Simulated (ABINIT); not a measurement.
TaF3:

```
Ta F
1.0
     3.90120    0.00000    0.00000
     0.00000    3.90120    0.00000
     0.00000    0.00000    3.90120
Ta F
1 3
Cartesian
  0.0000 0.0000 0.0000
  0.0000 0.0000 1.9506
  0.0000 1.9506 0.0000
  1.9506 0.0000 0.0000
```

Base run:

| Item | Value |
| --- | --- |
| Program | ABINIT 10.8.3 (patched build) |
| Functional | BLYP |
| Potentials or basis | JTH PAW PBE v2.0 |
| Cutoff | 762 eV |
| k mesh | 7 × 7 × 7 |
| Occupations | fermi-dirac, width 0.05 eV |
| Spin | no spin polarisation |

Its results: band gap on the k mesh none (metal or under the smearing width); pressure 28.0 GPa.

Task: After a change of settings the same cell gave: band gap on the k mesh none (metal or under the smearing width); pressure 24.2 GPa. Which change was it?
A. functional from BLYP to PW91
B. functional from BLYP to r2SCAN
C. functional from BLYP to PBEsol
D. functional from BLYP to WC

Result: A.

PW91 binds more tightly than BLYP, so the same cell stands under less pressure.

Caveats: the PAW data sets were made with another functional, which shifts forces and pressure a little; spin-orbit coupling is left out, which moves the levels of the heavy elements; the atomic spheres overlap; the pressure on the cell as given is tens of GPa (some runs).

Runs at the PBE level aren't shown here.

Time and hardware: 10 timed runs behind this (inputs of 4 atoms) took 2.1 to 6.6 min of wall time each (median 2.7 min), on one thread of Arm Neoverse V1. Of these: WC band structure, 2.3 min; PW91 band structure, 2.8 min; BLYP band structure, 3 min; r2SCAN band structure, 6.6 min. The times give a sense of scale, and aren't a controlled comparison. The hosts were shared with other jobs.
